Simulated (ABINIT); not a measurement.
A run of ABINIT 10.8.3 (patched build) is set up as follows.

Contents of run.abi:

```
ndtset 2

pp_dirpath "./"
pseudos "Cu.GGA_PBE-JTH.xml, O.GGA_PBE-JTH.xml"

acell 4.6562188745 4.6562188745 4.6562188745 Angstrom
rprim
    -0.4344688372     0.4344688372     0.7889699988
     0.4344688372    -0.4344688372     0.7889699988
     0.4344688372     0.4344688372    -0.7889699988
ntypat 2
znucl 29 8
natom 5
typat 1 1 1 2 2
xred
     0.0000000000     0.0000000000     0.0000000000
     0.7500000000     0.2500000000     0.5000000000
     0.2500000000     0.7500000000     0.5000000000
     0.5000000000     0.0000000000     0.5000000000
     0.0000000000     0.5000000000     0.5000000000

ecut 26.0
pawecutdg 48.0
pawxcdev 0

ixc 11

occopt 3
tsmear 0.00183747

nstep 100

iomode 3
prtwf 0
prteig 0
prtebands 0
enunit 1
prtden1 1
prtvha1 1
prtvclmb1 1
prtpot1 1

kptopt1 1
ngkpt1 9 9 9
nshiftk1 1
shiftk1 0.0 0.0 0.0
nband1 42
tolvrs1 1.0e-9

iscf2 -2
getden2 1
nband2 48
nbdbuf2 4
tolwfr2 1.0e-11
kptopt2 -10
ndivsm2 5
prteig2 1
prtvol2 -3
kptbounds2
     0.0000000000     0.0000000000     0.0000000000
     0.5000000000    -0.5000000000     0.0000000000
     0.5000000000    -0.5000000000     0.1516234203
     0.3258117102    -0.3258117102     0.3258117102
     0.0000000000     0.0000000000     0.0000000000
     0.5000000000     0.5000000000    -0.5000000000
     0.6741882898     0.3258117102    -0.3258117102
     0.5000000000     0.0000000000     0.0000000000
     0.7500000000    -0.2500000000    -0.2500000000
     0.8483765797     0.1516234203    -0.5000000000
     0.5000000000     0.5000000000    -0.5000000000
```

Potentials or basis: JTH PAW PBE v2.0.

Run with:

```console
$ mpirun --bind-to none -np 4 abinit run.abi > log 2>&1
```

Estimate the band gap on the k mesh.

none (metal or under the smearing width).

Estimate the pressure.

0.6 GPa.

Levels at the corners of the path, in eV from the Fermi level:
```tsv
point	band 31	band 32	band 33	band 34	band 35	band 36	band 37	band 38
Γ	-1.61	-1.45	-0.78	-0.78	0.40	0.47	5.14	5.14
X	-1.47	-0.46	-0.45	-0.22	0.50	1.27	3.60	3.62
Y	-1.53	-1.48	-0.68	-0.46	0.79	2.46	3.79	3.98
S	-1.75	-1.51	-1.16	-0.30	-0.22	3.01	4.07	5.76
Γ	-1.61	-1.45	-0.78	-0.78	0.40	0.47	5.14	5.14
Z	-1.72	-1.45	-1.25	-0.31	-0.31	3.25	4.65	6.27
S1	-1.75	-1.51	-1.16	-0.30	-0.22	3.01	4.07	5.76
N	-1.47	-1.28	-0.90	-0.57	-0.20	2.83	3.22	8.08
P	-1.29	-0.56	-0.56	-0.47	1.22	1.70	2.99	5.23
Y1	-1.53	-1.48	-0.68	-0.46	0.79	2.46	3.79	3.98
Z	-1.72	-1.45	-1.25	-0.31	-0.31	3.25	4.65	6.27
```

Caveat: an odd number of electrons without spin polarisation forces a metal; a magnetic or distorted state may lie lower; the run has no spin polarisation; semilocal functionals often make such compounds metallic where correlation or magnetic order opens a gap, which also shifts bond lengths. With open d or f shells a metallic result of PBE can be an artefact of self-interaction; +U or a hybrid may open a gap.

Time and hardware: the PBE band structure behind this (5 atoms in its input) took 4.4 min on 4 MPI ranks of Arm Neoverse V2. The host was shared with other jobs.
